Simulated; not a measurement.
# La2Rh2I (P6_3/mmc): melt, quench and glass, part 2 of 4

What does a liquid and a glass of the formula of La2Rh2I (P6_3/mmc) look like? Random packing, a short run at 1600 K, a quench and a relaxation.

DFT PBEsol, scalar-relativistic, plane waves, PAW.

### 7 Frames from the trajectory

Positions (Å) and forces (eV/Å):

```xyz
25
Lattice="9.043 0.000 0.000 0.000 9.043 0.000 0.000 0.000 9.043" Properties=species:S:1:pos:R:3:forces:R:3 pbc="T T T" time_fs=180.0 T=1301 dE=1.9971
I     7.422    5.460   -1.009    0.278   -1.259    0.166
I     2.361    4.320   -0.168   -0.347    0.185    0.515
I     0.663    1.832    4.884    0.570    0.136   -0.019
I     4.529    6.628    6.244   -0.118    0.293   -0.226
I     6.343    4.454    3.494   -0.014    0.079   -0.637
La    0.997    0.873    1.106   -1.352    0.184   -0.160
La    6.298    2.524    0.039    0.452   -0.129   -0.937
La    4.297    3.317    6.400   -0.099   -0.805   -0.764
La    4.166    7.491    2.186    1.462   -0.409    1.526
La    3.191   -0.246    8.275    1.101    0.393   -1.655
La    1.456    6.245    5.592    0.791   -1.302    0.275
La    7.672    7.855    6.218   -1.803    0.697   -0.468
La    8.334    6.880    1.866   -1.460   -0.411   -0.163
La    3.322    2.631    2.645    0.897   -0.278    0.836
La    6.772    1.157    3.475   -0.317    0.539    1.004
Rh    0.936    8.873    6.779    0.378    0.769    0.120
Rh    5.989    9.258    1.154   -0.432   -0.409   -0.436
Rh    6.621    3.691    5.985    0.175    0.061    0.256
Rh    1.969    7.357    1.540   -0.486   -0.027    0.132
Rh    4.118    0.902    4.172   -0.376    0.038    0.081
Rh    7.845    1.631    6.969   -0.227   -0.862    0.806
Rh    0.797    6.585    8.349    0.157    0.094   -0.242
Rh    8.165    8.578    8.838    0.227    0.863    0.924
Rh    0.804    7.859    4.075    0.468    1.118   -0.819
Rh    5.148    0.652    6.768    0.075    0.440   -0.113
25
Lattice="9.043 0.000 0.000 0.000 9.043 0.000 0.000 0.000 9.043" Properties=species:S:1:pos:R:3:forces:R:3 pbc="T T T" time_fs=360.0 T=1739 dE=3.8354
I     7.142    5.566   -1.219    0.865   -1.499    1.292
I     2.806    4.231   -0.081   -0.540    0.316    0.221
I     0.960    1.953    5.416    0.085   -0.148   -0.030
I     4.505    6.839    6.295   -1.475   -0.612   -0.731
I     6.942    4.238    3.902   -0.344    1.564   -1.492
La    0.707    0.916    0.926   -0.520   -0.856    0.044
La    6.347    2.711    0.031    0.184   -0.466    0.040
La    4.281    3.433    6.291   -0.491    0.386   -0.839
La    4.184    7.494    1.921   -0.231   -0.305    1.523
La    3.355   -0.016    8.163   -0.107    0.335   -0.862
La    1.272    6.053    5.748    0.324   -0.089   -0.516
La    7.299    7.947    6.135    0.515    0.807   -0.968
La    7.999    6.706    1.824    0.250    0.188    1.062
La    3.351    2.877    2.782    0.475   -1.186    1.009
La    6.904    1.329    3.826   -0.148   -1.331   -0.257
Rh    1.271    8.749    6.863   -0.967    0.686    0.571
Rh    6.057    9.269    1.402   -0.152    0.081   -0.552
Rh    6.764    3.472    6.305   -0.141    0.697   -0.063
Rh    1.720    7.426    1.516    0.060    0.753   -0.167
Rh    3.876    0.895    4.228   -0.425    0.631   -1.534
Rh    7.474    1.282    7.145    1.971   -1.182    2.064
Rh    0.737    6.313    8.249    1.178   -0.865   -0.451
Rh    8.168    8.082    8.828   -0.788    2.206    0.434
Rh    0.391    7.908    4.259    0.422    0.138   -0.553
Rh    5.035    1.035    6.413    0.002   -0.249    0.755
25
Lattice="9.043 0.000 0.000 0.000 9.043 0.000 0.000 0.000 9.043" Properties=species:S:1:pos:R:3:forces:R:3 pbc="T T T" time_fs=540.0 T=1771 dE=3.2649
I     7.127    5.493   -0.745    0.511   -0.320   -0.202
I     2.534    4.162   -0.259   -0.494    0.023    0.591
I     0.873    2.114    5.524    0.284    0.011   -0.240
I     4.496    6.802    6.354   -2.032   -0.448   -0.363
I     6.667    4.913    3.920   -0.533   -1.018    0.317
La    0.688    0.703    1.044    0.510   -0.015    0.886
La    6.465    2.614    0.098   -0.295   -0.360    0.483
La    4.363    3.447    6.252    0.206    0.311   -0.573
La    4.287    7.585    2.326   -0.971   -0.552    0.548
La    3.208    0.288    8.186   -0.003   -0.419   -0.178
La    0.876    6.061    5.796    0.804   -1.299    0.330
La    7.194    8.000    6.463    0.543   -1.246   -1.691
La    7.868    6.864    1.899    0.831    0.097    0.953
La    3.722    2.816    2.577    0.153    0.349    0.069
La    6.774    1.474    4.169    0.827    0.335   -0.566
Rh    1.094    8.587    7.209   -0.833    1.207   -0.146
Rh    5.904    9.710    1.784   -0.077   -0.248    0.019
Rh    6.885    3.701    6.345   -0.062   -0.567   -0.162
Rh    2.036    7.332    1.506    0.095    0.653    0.494
Rh    3.988    1.087    4.161   -0.153   -0.132   -0.567
Rh    7.402    1.190    7.296    1.663    1.608   -0.027
Rh    0.925    6.305    8.510   -0.646   -0.001   -0.220
Rh    7.944    8.392    9.040   -0.238    0.141    1.027
Rh    0.386    7.429    4.047    0.236    1.315   -0.699
Rh    4.949    0.771    6.559   -0.326    0.574   -0.083
25
Lattice="9.043 0.000 0.000 0.000 9.043 0.000 0.000 0.000 9.043" Properties=species:S:1:pos:R:3:forces:R:3 pbc="T T T" time_fs=720.0 T=2082 dE=4.4878
I     7.383    5.705   -0.850    0.242   -0.934    0.039
I     2.461    4.288    0.132   -0.006    0.161   -0.137
I     0.978    2.098    5.716    0.168    0.022   -0.076
I     4.353    7.300    6.671    0.559   -2.273   -2.258
I     6.476    4.912    3.901   -0.401   -1.027    0.317
La    0.572    0.975    1.286   -0.141   -0.577   -0.641
La    6.494    2.816    0.576    0.104    0.070   -1.595
La    4.370    3.501    6.111    0.407    0.049    1.239
La    4.175    7.264    2.190    2.285   -0.847    1.596
La    3.401   -0.062    8.680   -1.485    2.444    0.367
La    1.413    5.682    5.698   -0.456    0.668    1.077
La    7.400    7.974    6.089    0.978   -0.143    1.199
La    8.067    6.964    2.111   -0.020   -0.514    0.105
La    3.800    2.582    2.789   -0.579    1.121   -0.931
La    6.585    1.139    4.238    1.506    0.965   -0.515
Rh    1.066    8.905    7.329   -0.076   -0.068    0.581
Rh    5.697    9.700    1.599   -0.956    0.000    0.804
Rh    6.848    3.541    6.630   -0.374   -0.388    0.203
Rh    2.017    7.384    1.875   -1.821    0.355   -1.052
Rh    4.072    0.884    4.367   -0.944   -0.740    0.579
Rh    7.780    1.184    7.637   -0.264    0.739   -0.836
Rh    0.977    6.439    8.293   -0.363    0.336   -0.452
Rh    7.512    8.470    9.447    0.634   -0.072   -0.761
Rh    0.454    7.658    3.989    0.542    0.297    1.167
Rh    5.099    0.958    6.848    0.462    0.357   -0.020
```

### 8 The quench, with velocities drawn anew

File input.yaml:

```yaml
crystal:
  lattice:
    - [9.0430867703, 0.0, 0.0]
    - [0.0, 9.0430867703, 0.0]
    - [0.0, 0.0, 9.0430867703]
  atoms:
    - { symbol: I, position: [0.8164368732, 0.6308526775, 0.9059886647] }
    - { symbol: I, position: [0.2721927618, 0.4741818262, 0.0145725456] }
    - { symbol: I, position: [0.1081280047, 0.2320503227, 0.6321251788] }
    - { symbol: I, position: [0.4813635948, 0.8072050443, 0.7377429176] }
    - { symbol: I, position: [0.7161719789, 0.5432065245, 0.4314258717] }
    - { symbol: La, position: [0.063239224, 0.1077971166, 0.1422023212] }
    - { symbol: La, position: [0.7181673791, 0.3114257, 0.0636428193] }
    - { symbol: La, position: [0.4832171381, 0.3872015717, 0.6757493483] }
    - { symbol: La, position: [0.4616927085, 0.8033008146, 0.2422001382] }
    - { symbol: La, position: [0.376135296, 0.993178765, 0.9598509599] }
    - { symbol: La, position: [0.1562819902, 0.6283415256, 0.6300702045] }
    - { symbol: La, position: [0.8182876081, 0.881783245, 0.6733415118] }
    - { symbol: La, position: [0.8920188454, 0.7701000082, 0.233474812] }
    - { symbol: La, position: [0.4201692936, 0.2855434568, 0.3083816608] }
    - { symbol: La, position: [0.7281375986, 0.1259610699, 0.4686819789] }
    - { symbol: Rh, position: [0.1178670393, 0.9847311776, 0.8104132287] }
    - { symbol: Rh, position: [0.6299949048, 0.0726505795, 0.1767690041] }
    - { symbol: Rh, position: [0.7572434407, 0.3915152043, 0.7331245349] }
    - { symbol: Rh, position: [0.2230255489, 0.8164972521, 0.2073360916] }
    - { symbol: Rh, position: [0.4503040146, 0.0977062162, 0.4829392487] }
    - { symbol: Rh, position: [0.8603183067, 0.1308799574, 0.8445624235] }
    - { symbol: Rh, position: [0.1080154235, 0.71204726, 0.9170330378] }
    - { symbol: Rh, position: [0.8306549106, 0.9366535235, 0.0447193166] }
    - { symbol: Rh, position: [0.0502375288, 0.8468020197, 0.441146143] }
    - { symbol: Rh, position: [0.5638973935, 0.1059668754, 0.757251703] }
basis:
  ecutwfc: 420
kpoints:
  mp_grid: { grid: [1, 1, 1] }
hamiltonian:
  xc: pbesol
scf:
  occupations: { method: gaussian, width: 0.1 }
  convergence: { dr2_threshold: 1.0e-06 }
output:
  forces: true
  stress: true
  eigenvalues: true
md:
  timestep: 3.0
  n_steps: 233
  ensemble: nvt_langevin
  friction: 0.04
  temperature: 1600
  initial_velocities: maxwell_boltzmann
  seed: 25499
  temperature_schedule: [{ n_steps: 233, end_temperature: 300 }]
```

Launch:

```console
$ dft run input.yaml --threads 8 --pin off --max-ram 14336MiB --backend cpu --events-out ev --progress --plain --runs-dir out
```

Standard output, shortened:

```text
Warning: md: disabling space-group detection — thermal motion breaks the input geometry's symmetry, so no spatial operation reduces the k-mesh or symmetrises the density; time reversal is kept, so that k and −k are solved as one point where they differ and the mesh holds both, and exact [...]
Warning: scf.convergence.dr2_threshold = 1e-6 eV is looser than this run's default, which is 1e-7 eV or tighter. The error in the forces grows as the threshold's square root, so leave the key out unless less accurate forces are enough
Warning: output.stress: scf.convergence.dr2_threshold = 1e-6 eV is looser than the 2.5e-9 eV advised for a printed stress (1e-10 eV for each atom of the cell: 25). What an SCF threshold leaves in a stress goes as its square root, and in the free energy as the threshold itself, and one [...]
Warning: RAYON_NUM_THREADS=8 ignored (pool sized by the plan → 8); use --threads N
[...]
md step     9: t =    27.00 fs  T =  1486.6 K (target 1552.6 K)  F+E_penalty+E_count = -162168.20061034 eV  E_kin = 4.803842 eV  P_inst = -0.2994 GPa  (6 SCF iters)
[...]
md step    18: t =    54.00 fs  T =  1564.2 K (target 1502.4 K)  F+E_penalty+E_count = -162168.95985015 eV  E_kin = 5.054613 eV  P_inst = -1.9394 GPa  (7 SCF iters)
[...]
md step    27: t =    81.00 fs  T =  1331.9 K (target 1452.1 K)  F+E_penalty+E_count = -162168.56326561 eV  E_kin = 4.303992 eV  P_inst = -2.1156 GPa  (6 SCF iters)
[...]
md step    36: t =   108.00 fs  T =  1200.5 K (target 1401.9 K)  F+E_penalty+E_count = -162168.95242001 eV  E_kin = 3.879342 eV  P_inst = -2.0994 GPa  (7 SCF iters)
md step    37: t =   111.00 fs  T =  1132.5 K (target 1396.4 K)  F+E_penalty+E_count = -162168.98128411 eV  E_kin = 3.659701 eV  P_inst = -2.1706 GPa  (7 SCF iters)
md step    38: t =   114.00 fs  T =  1052.2 K (target 1390.8 K)  F+E_penalty+E_count = -162168.98683100 eV  E_kin = 3.400342 eV  P_inst = -2.2457 GPa  (7 SCF iters)
```

### 9 The log goes on: quench, thermostat set-point from 1600 to 300 K

Output, continued, shortened:

```text
md step    39: t =   117.00 fs  T =  1108.1 K (target 1385.2 K)  F+E_penalty+E_count = -162168.97980750 eV  E_kin = 3.580958 eV  P_inst = -2.2807 GPa  (7 SCF iters)
[...]
md step    69: t =   207.00 fs  T =  1440.5 K (target 1217.8 K)  F+E_penalty+E_count = -162169.92817919 eV  E_kin = 4.654847 eV  P_inst = -1.3715 GPa  (7 SCF iters)
[...]
md step   129: t =   387.00 fs  T =   963.1 K (target 883.0 K)  F+E_penalty+E_count = -162170.37507244 eV  E_kin = 3.112263 eV  P_inst = -1.3206 GPa  (7 SCF iters)
[...]
md step   157: t =   471.00 fs  T =   823.6 K (target 726.8 K)  F+E_penalty+E_count = -162170.86500063 eV  E_kin = 2.661594 eV  P_inst = -1.9009 GPa  (7 SCF iters)
md step   158: t =   474.00 fs  T =   915.0 K (target 721.2 K)  F+E_penalty+E_count = -162170.92826090 eV  E_kin = 2.956690 eV  P_inst = -1.9610 GPa  (7 SCF iters)
```

### 10 The output, continued: quench, thermostat set-point from 1600 to 300 K

The log, continued, shortened:

```text
md step   159: t =   477.00 fs  T =   827.6 K (target 715.7 K)  F+E_penalty+E_count = -162170.98652320 eV  E_kin = 2.674414 eV  P_inst = -2.0778 GPa  (7 SCF iters)
[...]
md step   177: t =   531.00 fs  T =   462.0 K (target 615.2 K)  F+E_penalty+E_count = -162171.87217506 eV  E_kin = 1.493089 eV  P_inst = -2.1896 GPa  (6 SCF iters)
[...]
  atom   7  La     0.54791125     0.17155002     0.10477824
  atom   8  La    -0.41494610     0.02927694    -0.19077954
[...]
--- Stress (GPa, compression-positive) ---
       -2.139039       0.023211      -0.204577
        0.023210      -2.190247      -0.731191
       -0.204575      -0.731188      -3.001915
  P = ⅓ Tr σ = -2.4437 GPa (-24.437 kbar)
--- Band table (eV) ---
[...]
--- MD trajectory: 233 steps, t = 0.0 → 699.0 fs ---
  final state: T = 426.0 K   F+E_penalty+E_count = -162173.00334843 eV   E_kin = 1.376520 eV
```

Wall time 13 min (8 threads of Arm Neoverse V1, shared host); peak memory 1.1 GiB.

### 11 The trajectory

One step in 9; energies are changes from step 0; msd is the mean square displacement from the start, the centre of mass held:

| time (fs) | T (K) | potential energy change (meV/atom) | pressure (GPa) | msd Rh (Å²) | msd La (Å²) | msd I (Å²) |
| --- | --- | --- | --- | --- | --- | --- |
| 0.0 | 1536 | 0.0 | -0.2 | 0.000 | 0.000 | 0.000 |
| 27.0 | 1487 | -2.8 | -0.3 | 0.014 | 0.008 | 0.014 |
| 54.0 | 1564 | -33.2 | -1.9 | 0.040 | 0.027 | 0.065 |
| 81.0 | 1332 | -17.3 | -2.1 | 0.072 | 0.043 | 0.141 |
| 108.0 | 1200 | -32.9 | -2.1 | 0.099 | 0.060 | 0.165 |
| 135.0 | 1443 | -30.6 | -2.0 | 0.129 | 0.079 | 0.180 |
| 162.0 | 1487 | -72.3 | -1.7 | 0.152 | 0.107 | 0.208 |
| 189.0 | 1695 | -76.3 | -1.4 | 0.188 | 0.160 | 0.263 |
| 216.0 | 1059 | -71.1 | -1.6 | 0.215 | 0.193 | 0.328 |
| 243.0 | 990 | -68.4 | -1.4 | 0.203 | 0.210 | 0.303 |
| 270.0 | 1146 | -62.4 | 0.0 | 0.204 | 0.209 | 0.302 |
| 297.0 | 1229 | -56.3 | 1.0 | 0.210 | 0.208 | 0.271 |
| 324.0 | 1257 | -48.8 | 0.8 | 0.227 | 0.224 | 0.263 |
| 351.0 | 1070 | -52.5 | 0.3 | 0.210 | 0.244 | 0.270 |
| 378.0 | 965 | -81.8 | -0.9 | 0.189 | 0.238 | 0.276 |
| 405.0 | 1047 | -103.1 | -1.9 | 0.200 | 0.224 | 0.257 |
| 432.0 | 992 | -106.4 | -2.1 | 0.247 | 0.234 | 0.238 |
| 459.0 | 794 | -103.2 | -1.7 | 0.314 | 0.260 | 0.283 |
| 486.0 | 678 | -119.8 | -2.2 | 0.355 | 0.299 | 0.301 |
| 513.0 | 629 | -140.9 | -2.3 | 0.378 | 0.301 | 0.306 |
| 540.0 | 569 | -155.2 | -1.9 | 0.403 | 0.308 | 0.329 |
| 567.0 | 595 | -160.5 | -1.4 | 0.416 | 0.333 | 0.313 |
| 594.0 | 532 | -161.4 | -1.4 | 0.406 | 0.353 | 0.299 |
| 621.0 | 519 | -175.4 | -1.6 | 0.396 | 0.355 | 0.284 |
| 648.0 | 403 | -177.0 | -1.9 | 0.410 | 0.377 | 0.280 |
| 675.0 | 374 | -186.9 | -2.5 | 0.432 | 0.377 | 0.282 |
| 699.0 | 426 | -194.9 | -2.2 | 0.468 | 0.372 | 0.274 |

time (fs), T (K) and a bar:
```
      0.0       1536 #############################
     30.0       1363 #########################
     60.0       1458 ###########################
     90.0       1486 ############################
    123.0       1193 ####################
    153.0       1575 ##############################
    183.0       1555 ##############################
    213.0       1199 ####################
    243.0        990 ###############
    273.0       1067 #################
    303.0       1202 #####################
    333.0       1357 ########################
    366.0        993 ###############
    396.0       1217 #####################
    426.0        975 ###############
    456.0        774 ##########
    486.0        678 #######
    516.0        569 ####
    546.0        569 ####
    576.0        498 ###
    609.0        462 ##
    639.0        392 
    669.0        397 
    699.0        426 #
```

Pair distribution over the second half of the run:

| r (Å) | g La–La | g La–Rh | g Rh–Rh |
| --- | --- | --- | --- |
| 0.68 | 0.00 | 0.00 | 0.00 |
| 0.84 | 0.00 | 0.00 | 0.00 |
| 1.00 | 0.00 | 0.00 | 0.00 |
| 1.16 | 0.00 | 0.00 | 0.00 |
| 1.32 | 0.00 | 0.00 | 0.00 |
| 1.48 | 0.00 | 0.00 | 0.00 |
| 1.64 | 0.00 | 0.00 | 0.00 |
| 1.80 | 0.00 | 0.00 | 0.00 |
| 1.96 | 0.00 | 0.00 | 0.00 |
| 2.12 | 0.00 | 0.01 | 0.00 |
| 2.28 | 0.00 | 0.97 | 0.11 |
| 2.44 | 0.00 | 2.56 | 0.16 |
| 2.60 | 0.00 | 2.84 | 2.59 |
| 2.76 | 0.00 | 2.64 | 4.96 |
| 2.92 | 0.06 | 2.11 | 2.99 |
| 3.08 | 0.28 | 2.44 | 0.91 |
| 3.24 | 0.54 | 1.66 | 1.20 |
| 3.40 | 0.53 | 0.89 | 1.10 |
| 3.56 | 2.21 | 0.24 | 1.25 |
| 3.72 | 2.38 | 0.41 | 0.81 |
| 3.88 | 1.66 | 0.76 | 0.57 |
| 4.04 | 2.26 | 1.03 | 0.80 |
| 4.20 | 1.78 | 0.90 | 1.18 |
| 4.36 | 0.91 | 0.86 | 0.78 |

First peaks of g(r) (not always the tallest), and, where a minimum follows, the mean number of second-named atoms round a first-named one up to the next minimum:

| pair | peak (Å) | height | minimum (Å) | neighbours |
| --- | --- | --- | --- | --- |
| La–La | 3.64 | 2.8 | - | - |
| La–Rh | 2.60 | 2.8 | 3.56 | 3.6 |
| Rh–Rh | 2.76 | 5.0 | 3.88 | 3.7 |

### 12 Snapshots as a file

Positions (Å) and forces (eV/Å):

```xyz
25
Lattice="9.043 0.000 0.000 0.000 9.043 0.000 0.000 0.000 9.043" Properties=species:S:1:pos:R:3:forces:R:3 pbc="T T T" time_fs=174.0 T=1563 dE=-1.9513
I     7.736    5.235    8.227   -0.381   -0.052   -0.449
I     2.262    4.184    0.155    0.289   -0.098    0.180
I     1.180    2.420    5.905   -0.283   -0.392   -0.295
I     4.126    6.875    6.221    0.468    0.344    0.136
I     6.539    4.653    3.792   -0.129   -0.778    0.163
La    0.615    0.974    1.195   -0.176    0.452    0.040
La    6.337    2.774    0.419    0.098   -0.718   -0.236
La    4.329    3.617    6.161    0.100    0.113    0.511
La    4.025    7.141    2.755   -0.112    0.255   -0.155
La    3.417    9.572    8.829    0.268   -0.588   -0.627
La    1.339    5.588    5.476   -1.028    0.518    0.688
La    7.726    8.072    6.439   -0.676   -1.173    0.165
La    8.026    7.022    2.091    0.291   -0.917    0.552
La    3.793    2.778    2.809   -0.228    0.147    0.217
La    6.907    1.342    4.097   -0.434    0.187    0.004
Rh    0.782    9.124    7.759    0.653   -0.348    0.011
Rh    5.370    0.403    1.708    0.757    0.036   -0.141
Rh    6.895    3.578    6.303   -0.161   -0.355   -0.288
Rh    1.892    7.451    1.741   -0.456    0.274    0.010
Rh    4.082    0.690    4.155    0.487    0.691   -0.084
Rh    7.320    1.264    7.471   -0.413    0.584    0.021
Rh    0.927    6.384    8.263    0.277    1.177    0.039
Rh    7.691    8.450    0.337   -1.013    1.005    0.273
Rh    0.490    7.749    4.515    0.666    0.131   -0.906
Rh    4.562    1.222    6.707    1.136   -0.494    0.171
25
Lattice="9.043 0.000 0.000 0.000 9.043 0.000 0.000 0.000 9.043" Properties=species:S:1:pos:R:3:forces:R:3 pbc="T T T" time_fs=348.0 T=1053 dE=-1.2698
I     7.646    5.256    8.132   -0.410   -0.186    0.226
I     1.912    4.059    0.031    0.611   -0.108    0.762
I     0.887    2.283    5.835    0.000   -0.212   -0.465
I     4.365    6.894    6.392    0.153    0.696    0.017
I     6.516    4.327    3.679   -0.104   -0.113    0.229
La    0.447    1.010    1.263   -0.512    0.052   -0.082
La    6.351    2.569    0.415   -0.098    0.008    0.300
La    4.479    3.785    6.641   -0.333   -0.374   -0.312
La    3.853    6.783    2.938    0.092    0.580   -0.197
La    3.107    9.833    8.564    1.480   -0.501   -0.209
La    1.335    5.566    5.884    0.489   -0.597    0.848
La    7.668    7.910    6.460   -0.449   -0.392    0.556
La    7.901    6.977    2.306    0.627   -0.585   -0.398
La    3.604    2.835    3.007   -0.192   -0.138    0.025
La    6.555    1.175    4.252    1.045    0.021   -0.348
Rh    1.062    9.150    7.657   -0.929    0.403   -0.382
Rh    5.529    0.369    1.930   -2.585    1.085    1.462
Rh    6.916    3.321    6.256    0.071    0.659   -0.613
Rh    2.135    7.870    1.827   -0.912    0.277    0.391
Rh    3.965    0.707    4.032   -1.819   -0.193   -0.587
Rh    7.334    1.206    7.527    0.980   -0.843    0.641
Rh    0.945    6.658    8.174   -0.622   -0.283    0.712
Rh    7.228    8.629    0.615    3.113   -1.140   -2.080
Rh    0.582    7.242    4.543   -0.086    1.683   -1.515
Rh    4.819    1.204    6.482    0.391    0.202    1.020
25
Lattice="9.043 0.000 0.000 0.000 9.043 0.000 0.000 0.000 9.043" Properties=species:S:1:pos:R:3:forces:R:3 pbc="T T T" time_fs=525.0 T=518 dE=-3.6812
I     7.465    4.939    8.350    0.175   -0.094   -0.161
I     2.332    4.163    0.040    0.101    0.281    0.268
I     0.970    2.207    5.711    0.147   -0.378    0.097
I     4.144    7.254    6.349    0.737   -0.375    0.273
I     6.756    4.209    3.555   -0.532   -0.216    0.113
La    0.293    1.070    1.209    0.035   -0.359   -0.498
La    5.980    2.252    0.426    1.465    0.919   -0.473
La    4.517    3.800    6.432    0.241    0.467    0.210
La    3.837    6.898    3.070   -0.340    0.289   -0.504
La    3.545    9.732    8.650   -1.489   -1.257   -0.696
La    1.352    5.632    5.978   -0.004   -0.028    0.221
La    7.699    7.715    6.665   -0.202    0.188    0.737
La    8.211    6.783    2.358    0.740    0.083   -0.499
La    3.503    2.731    3.073   -0.834   -0.173    0.184
La    6.450    1.022    4.103    1.111   -0.244    1.044
Rh    1.157    9.196    7.759    0.453   -0.523    0.266
Rh    5.247    0.420    2.071   -1.122   -0.723   -0.493
Rh    7.025    3.080    5.922    0.364   -0.053    0.473
Rh    1.962    8.207    1.914    0.061    0.335    0.317
Rh    3.455    0.542    4.228   -0.243    0.191   -0.291
Rh    7.726    0.994    7.532   -0.746    0.443   -0.097
Rh    0.560    6.583    8.633   -0.242    0.902    0.099
Rh    7.275    8.454    0.779    0.234    0.300   -0.268
Rh    0.914    7.470    4.507    0.188    0.629   -0.368
Rh    5.039    1.340    6.593   -0.299   -0.603    0.047
25
Lattice="9.043 0.000 0.000 0.000 9.043 0.000 0.000 0.000 9.043" Properties=species:S:1:pos:R:3:forces:R:3 pbc="T T T" time_fs=699.0 T=426 dE=-4.8731
I     7.493    4.915    8.601    0.317   -0.258   -0.198
I     2.456    4.453    0.238    0.052    0.048    0.115
I     0.917    2.026    5.844   -0.107    0.095   -0.129
I     4.298    7.212    6.481    0.463   -0.459   -0.216
I     6.676    4.314    3.615   -0.316   -0.249   -0.047
La    0.314    0.993    1.152   -0.630   -0.123   -0.518
La    5.923    2.213    0.500    0.548    0.172    0.105
La    4.654    3.925    6.621   -0.415    0.029   -0.191
La    3.830    6.753    3.102   -0.150    0.226   -0.183
La    3.428    9.437    8.619    0.499   -0.282    0.138
La    1.330    5.598    5.911    0.233   -0.358    0.491
La    7.747    7.635    6.987   -0.287    0.501    0.261
La    8.360    6.715    2.319    0.030   -0.005   -0.477
La    3.180    2.643    3.220    0.128   -0.392    0.487
La    6.714    0.966    4.296   -0.248   -0.117    0.113
Rh    1.234    9.221    7.772   -0.800   -0.620   -0.361
Rh    5.178    0.391    2.229   -0.512   -0.235   -0.211
Rh    6.977    3.156    5.934    0.549    0.013    0.229
Rh    2.044    8.150    2.109    0.083    0.513   -0.186
Rh    3.310    0.485    4.184    0.108    0.090    0.179
Rh    7.560    1.112    7.515    0.231   -0.342    0.136
Rh    0.679    6.747    8.861   -0.140    0.633    0.246
Rh    7.210    8.525    0.803    0.237    0.399    0.301
Rh    0.882    7.387    4.514    0.313    1.016   -0.095
Rh    4.886    1.418    6.468   -0.183   -0.297    0.012
```

(Continued in part 3 of 4.)
